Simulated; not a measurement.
# C2H6GeTe: one molecule under many settings

How do the results and run time of C2H6GeTe respond when the settings are drawn wide?

The runs use an electronic-structure code, Gaussian basis; the settings change from run to run.

**1. The molecule**

The structure was relaxed beforehand with PBE0-D4 in a triple-zeta def2 set. Te takes a core potential in def2 sets; no spin-orbit term is included.

SMILES `[GeH3][CH]1C[Te]1`, 10 atoms, charge 0, spin multiplicity 1.

Atoms are counted from 1 here; the program's logs count them from 0.

Bond lengths: Ge1–C2 1.948 Å, Ge1–H5 1.534 Å, Ge1–H6 1.535 Å, Ge1–H7 1.544 Å, C2–C3 1.459 Å, C2–Te4 2.188 Å, C2–H8 1.085 Å, C3–Te4 2.176 Å, C3–H9 1.084 Å, C3–H10 1.084 Å. Angles: C2–Ge1–H5 110.0°, C2–Ge1–H6 107.4°, C2–Ge1–H7 109.6°, H5–Ge1–H6 110.9°, H5–Ge1–H7 109.2°, H6–Ge1–H7 109.7°, Ge1–C2–C3 120.9°, Ge1–C2–Te4 114.0°, Ge1–C2–H8 116.8°, C3–C2–Te4 70.0°, C3–C2–H8 115.9°, Te4–C2–H8 109.4°, C2–C3–Te4 70.9°, C2–C3–H9 118.9°, C2–C3–H10 118.9°, Te4–C3–H9 111.6°, Te4–C3–H10 112.5°, H9–C3–H10 115.3° and more.

Coordinates:

```mol
C2H6GeTe
  3D, bonds by distance, orders not assigned

 10 10  0  0  0  0  0  0  0  0999 V2000
   -0.7223    1.2810    0.1616 Ge  0  0
    0.2133   -0.2451   -0.6060 C   0  0
    0.9550   -1.1730    0.2409 C   0  0
   -0.8764   -2.1348   -0.4329 Te  0  0
   -1.9599    1.6152   -0.6807 H   0  0
   -1.1212    0.9015    1.5945 H   0  0
    0.2175    2.5056    0.1891 H   0  0
    0.5812   -0.1327   -1.6210 H   0  0
    0.9524   -1.0192    1.3140 H   0  0
    1.8434   -1.6495   -0.1566 H   0  0
  1  2  8  0
  2  3  8  0
  3  4  8  0
  1  5  8  0
  1  6  8  0
  1  7  8  0
  2  8  8  0
  3  9  8  0
  3 10  8  0
  2  4  8  0
M  END
```

**2. r2SCANh/def2-TZVPP**

Set apart from the defaults: a grid of angular degree 47, high accuracy, the search for lower states set to light.

The input, in.yaml:

```yaml
crystal:
  periodic: [false, false, false]
  atoms:
    - {symbol: Ge, position_ang: [-0.722296, 1.280957, 0.161605]}
    - {symbol: C, position_ang: [0.213338, -0.245064, -0.606001]}
    - {symbol: C, position_ang: [0.954970, -1.173004, 0.240910]}
    - {symbol: Te, position_ang: [-0.876431, -2.134824, -0.432868]}
    - {symbol: H, position_ang: [-1.959873, 1.615187, -0.680700]}
    - {symbol: H, position_ang: [-1.121214, 0.901531, 1.594505]}
    - {symbol: H, position_ang: [0.217523, 2.505570, 0.189143]}
    - {symbol: H, position_ang: [0.581219, -0.132674, -1.621021]}
    - {symbol: H, position_ang: [0.952437, -1.019225, 1.314003]}
    - {symbol: H, position_ang: [1.843427, -1.649453, -0.156575]}
basis:
  gaussian: {orbitals: def2-TZVPP, final_grid: {core_spheres: 20, valence_spheres: 16, degree: 47}}
hamiltonian: {xc: {name: r2SCANh}}
accuracy: high
scf: {lower_state_search: light}
```

On the command line:

```bash
$ dft run in.yaml --threads 4 --pin off --events-out ev --progress --plain --max-ram 10444MiB
```

The program printed:

```text
Functional definition: r2SCANh
  name "r2SCANh"
  cite "Bursch, Neugebauer, Ehlert & Grimme, J. Chem. Phys. 156, 134105 (2022) doi:10.1063/5.0086040"
  cite "Furness, Kaplan, Ning, Perdew & Sun, J. Phys. Chem. Lett. 11, 8208 (2020) doi:10.1021/acs.jpclett.0c02405"
  cite "Furness, Kaplan, Ning, Perdew & Sun, J. Phys. Chem. Lett. 11, 9248 (2020) doi:10.1021/acs.jpclett.0c03077"
  parent r2scan
  parameter a = 0.1
  parameter k0 = 0.174
  parameter k1 = 0.065
  parameter a1 = 4.9479
  exchange = (1 - a)*r2scan_x(k0 = k0, k1 = k1, a1 = a1) + a*exact_x
  correlation = r2scan_c
4382 factors; integrals over basis functions are off by at most 1.7e-8 eV
mean field evaluation 1: about -65971.3131 eV, gradient 7.3e1 eV
mean field evaluation 2: about -65929.3963 eV, gradient 1.4e2 eV
mean field evaluation 4: about -65983.9609 eV, gradient 8.7e0 eV
mean field evaluation 8: about -65984.1025 eV, gradient 8.0e-1 eV
mean field evaluation 16: about -65984.1040 eV, gradient 2.7e-4 eV
mean field -65984.10400186 eV, -2424.8710964362 hartree, gradient 6.1e-8 eV, S^2 0.000000; 0 other end points of the search recorded, 0 dependent functions left out
reference -65984.10400269 eV, -2424.8710964669 hartree; 37, 37 occupied and 207, 207 virtual orbitals, 4382 factors
Total energy: -65984.10400269 eV, -2424.8710964669 hartree
```

Wall time 17 s (4 threads, shared host); peak memory 1.9 GiB.

**3. B3LYP5/def2-TZVPP**

Set apart from the defaults: a grid of angular degree 47, relativity set to scalar.

in.yaml, as its differences from that of step 2:

```diff
@@ -15,4 +15,3 @@
   gaussian: {orbitals: def2-TZVPP, final_grid: {core_spheres: 20, valence_spheres: 16, degree: 47}}
-hamiltonian: {xc: {name: r2SCANh}}
-accuracy: high
-scf: {lower_state_search: light}
+hamiltonian: {xc: {name: B3LYP5}, pseudopotentials: {relativity: scalar}}
+output: {forces: true}
```

Same command.

The program printed, shortened:

```text
Functional definition: B3LYP5
  name "B3LYP5"
  cite "Stephens, Devlin, Chabalowski & Frisch, J. Phys. Chem. 98, 11623 (1994) doi:10.1021/j100096a001"
  cite "Becke, Phys. Rev. A 38, 3098 (1988) doi:10.1103/PhysRevA.38.3098"
  cite "Lee, Yang & Parr, Phys. Rev. B 37, 785 (1988) doi:10.1103/PhysRevB.37.785"
  cite "Vosko, Wilk & Nusair, Can. J. Phys. 58, 1200 (1980) doi:10.1139/p80-159"
[...]
1526 factors; their error is unknown
[...]
mean field -66447.34328868 eV, -2441.8948262320 hartree, gradient 2.5e-5 eV, S^2 0.000000; 0 other end points of the search recorded, 0 dependent functions left out
[...]
reference -66447.34355783 eV, -2441.8948361233 hartree; 37, 37 occupied and 207, 207 virtual orbitals, 1526 factors
Total energy: -66447.34355783 eV, -2441.8948361233 hartree
Relativity: scalar
Atom 0 at    -0.722296     1.280957     0.161605 Å, force    -0.068818     0.216498     0.074028 eV/Å
Atom 1 at     0.213338    -0.245064    -0.606001 Å, force     0.132775     0.216766    -0.115910 eV/Å
Atom 2 at     0.954970    -1.173004     0.240910 Å, force     0.330275     0.081863     0.155763 eV/Å
Atom 3 at    -0.876431    -2.134824    -0.432868 Å, force    -0.425648    -0.486675    -0.102829 eV/Å
Atom 4 at    -1.959873     1.615187    -0.680700 Å, force     0.137261    -0.033180     0.099271 eV/Å
Atom 5 at    -1.121214     0.901531     1.594505 Å, force     0.037695     0.061203    -0.165035 eV/Å
Atom 6 at     0.217523     2.505570     0.189143 Å, force    -0.099988    -0.109826     0.000789 eV/Å
Atom 7 at     0.581219    -0.132674    -1.621021 Å, force    -0.029293     0.023264     0.086386 eV/Å
Atom 8 at     0.952437    -1.019225     1.314003 Å, force     0.031816    -0.019206    -0.083956 eV/Å
Atom 9 at     1.843427    -1.649453    -0.156575 Å, force    -0.046075     0.049292     0.051494 eV/Å
Dipole moment:     0.264399     0.166284     0.011166 e Å
```

Wall time 8.5 s (4 threads, shared host); peak memory 0.83 GiB.

Largest force 0.655 eV/Å, dipole 1.50 D.

**4. wPBEh/def2-TZVPD**

Set apart from the defaults: density fitting with def2-universal-jkfit.

in.yaml, as its differences from that of step 3:

```diff
@@ -14,4 +14,3 @@
 basis:
-  gaussian: {orbitals: def2-TZVPP, final_grid: {core_spheres: 20, valence_spheres: 16, degree: 47}}
-hamiltonian: {xc: {name: B3LYP5}, pseudopotentials: {relativity: scalar}}
-output: {forces: true}
+  gaussian: {orbitals: def2-TZVPD, fitting: {mean_field: def2-universal-jkfit}}
+hamiltonian: {xc: {name: wPBEh}}
```

Launched as before.

The program printed, shortened:

```text
Functional definition: wPBEh
  name "wPBEh"
  cite "Heyd, Scuseria & Ernzerhof, J. Chem. Phys. 118, 8207 (2003) doi:10.1063/1.1564060"
  cite "Krukau, Vydrov, Izmaylov & Scuseria, J. Chem. Phys. 125, 224106 (2006) doi:10.1063/1.2404663"
  cite "Heyd & Scuseria, J. Chem. Phys. 120, 7274 (2004) doi:10.1063/1.1668634"
  cite "Ernzerhof & Perdew, J. Chem. Phys. 109, 3313 (1998) doi:10.1063/1.476928"
  cite "Perdew, Burke & Ernzerhof, Phys. Rev. Lett. 77, 3865 (1996) doi:10.1103/PhysRevLett.77.3865"
  parent pbe
[...]
742 factors; integrals over basis functions are off by at most 6.1e-1 eV
742 factors; integrals over basis functions are off by at most 3.5e-6 eV
[...]
mean field -65973.91002494 eV, -2424.4964746943 hartree, gradient 6.0e-5 eV, S^2 0.000000; 0 other end points of the search recorded, 0 dependent functions left out
reference -65973.91007888 eV, -2424.4964766764 hartree; 37, 37 occupied and 204, 204 virtual orbitals, 742 factors
Total energy: -65973.91007888 eV, -2424.4964766764 hartree
```

It took 4.3 s on 4 threads, shared host; peak memory 0.84 GiB.

**5. HSE06/def2-TZVPP**

This run has D3(BJ) dispersion.

in.yaml, as its differences from that of step 4:

```diff
@@ -14,3 +14,4 @@
 basis:
-  gaussian: {orbitals: def2-TZVPD, fitting: {mean_field: def2-universal-jkfit}}
-hamiltonian: {xc: {name: wPBEh}}
+  gaussian: {orbitals: def2-TZVPP}
+hamiltonian: {xc: {name: HSE06}, dispersion: d3bj}
+output: {forces: true}
```

The command is unchanged.

The program printed, shortened:

```text
Functional definition: HSE06
  name "HSE06"
  cite "Heyd, Scuseria & Ernzerhof, J. Chem. Phys. 118, 8207 (2003) doi:10.1063/1.1564060"
  cite "Krukau, Vydrov, Izmaylov & Scuseria, J. Chem. Phys. 125, 224106 (2006) doi:10.1063/1.2404663"
  cite "Heyd & Scuseria, J. Chem. Phys. 120, 7274 (2004) doi:10.1063/1.1668634"
  cite "Ernzerhof & Perdew, J. Chem. Phys. 109, 3313 (1998) doi:10.1063/1.476928"
  cite "Perdew, Burke & Ernzerhof, Phys. Rev. Lett. 77, 3865 (1996) doi:10.1103/PhysRevLett.77.3865"
  parent pbe
[...]
  # The whole range is PBE's own exchange, as in plane waves. The composition of these papers is wPBEh.
[...]
1553 factors; their error is unknown
120 factors; integrals over basis functions are off by at most 3.5e-7 eV
[...]
Atom 0 at    -0.722296     1.280957     0.161605 Å, force    -0.003717     0.008905     0.008038 eV/Å
Atom 1 at     0.213338    -0.245064    -0.606001 Å, force     0.018322     0.009362    -0.030446 eV/Å
Atom 2 at     0.954970    -1.173004     0.240910 Å, force     0.030437    -0.000098     0.025308 eV/Å
Atom 3 at    -0.876431    -2.134824    -0.432868 Å, force    -0.011367    -0.016973    -0.003662 eV/Å
Atom 4 at    -1.959873     1.615187    -0.680700 Å, force     0.004012    -0.003001     0.001812 eV/Å
Atom 5 at    -1.121214     0.901531     1.594505 Å, force    -0.000096     0.002261    -0.003811 eV/Å
Atom 6 at     0.217523     2.505570     0.189143 Å, force    -0.000314     0.000707    -0.000347 eV/Å
Atom 7 at     0.581219    -0.132674    -1.621021 Å, force    -0.012856    -0.004837     0.019745 eV/Å
Atom 8 at     0.952437    -1.019225     1.314003 Å, force    -0.003352    -0.007838    -0.023361 eV/Å
Atom 9 at     1.843427    -1.649453    -0.156575 Å, force    -0.021069     0.011512     0.006723 eV/Å
Dipole moment:     0.269868     0.171420     0.012185 e Å
```

It took 7 s on 4 threads, shared host; peak memory 0.86 GiB.

Largest force 0.040 eV/Å, dipole 1.54 D.

**6. B3LYP5/def2-TZVPD**

Options: a point charge of 1.00 e beside it, relativity set to scalar.

in.yaml, as its differences from that of step 5:

```diff
@@ -14,4 +14,3 @@
 basis:
-  gaussian: {orbitals: def2-TZVPP}
-hamiltonian: {xc: {name: HSE06}, dispersion: d3bj}
-output: {forces: true}
+  gaussian: {orbitals: def2-TZVPD, point_charges: [{charge: 1.00, position_ang: [4.507, 0.977, 0.136]}]}
+hamiltonian: {xc: {name: B3LYP5}, pseudopotentials: {relativity: scalar}}
```

The command is unchanged.

The program printed, shortened:

```text
Functional definition: B3LYP5
  name "B3LYP5"
  cite "Stephens, Devlin, Chabalowski & Frisch, J. Phys. Chem. 98, 11623 (1994) doi:10.1021/j100096a001"
  cite "Becke, Phys. Rev. A 38, 3098 (1988) doi:10.1103/PhysRevA.38.3098"
  cite "Lee, Yang & Parr, Phys. Rev. B 37, 785 (1988) doi:10.1103/PhysRevB.37.785"
  cite "Vosko, Wilk & Nusair, Can. J. Phys. 58, 1200 (1980) doi:10.1139/p80-159"
[...]
1545 factors; their error is unknown
[...]
mean field -66447.27962756 eV, -2441.8924867291 hartree, gradient 1.2e-5 eV, S^2 0.000000; 0 other end points of the search recorded, 0 dependent functions left out
reference -66447.27992302 eV, -2441.8924975870 hartree; 37, 37 occupied and 204, 204 virtual orbitals, 1545 factors
Total energy: -66447.27992302 eV, -2441.8924975870 hartree
Relativity: scalar
```

Run time: 4.9 s. Hardware: 4 threads, shared host; peak memory 0.6 GiB.

(Part 1 of 2 ends here.)
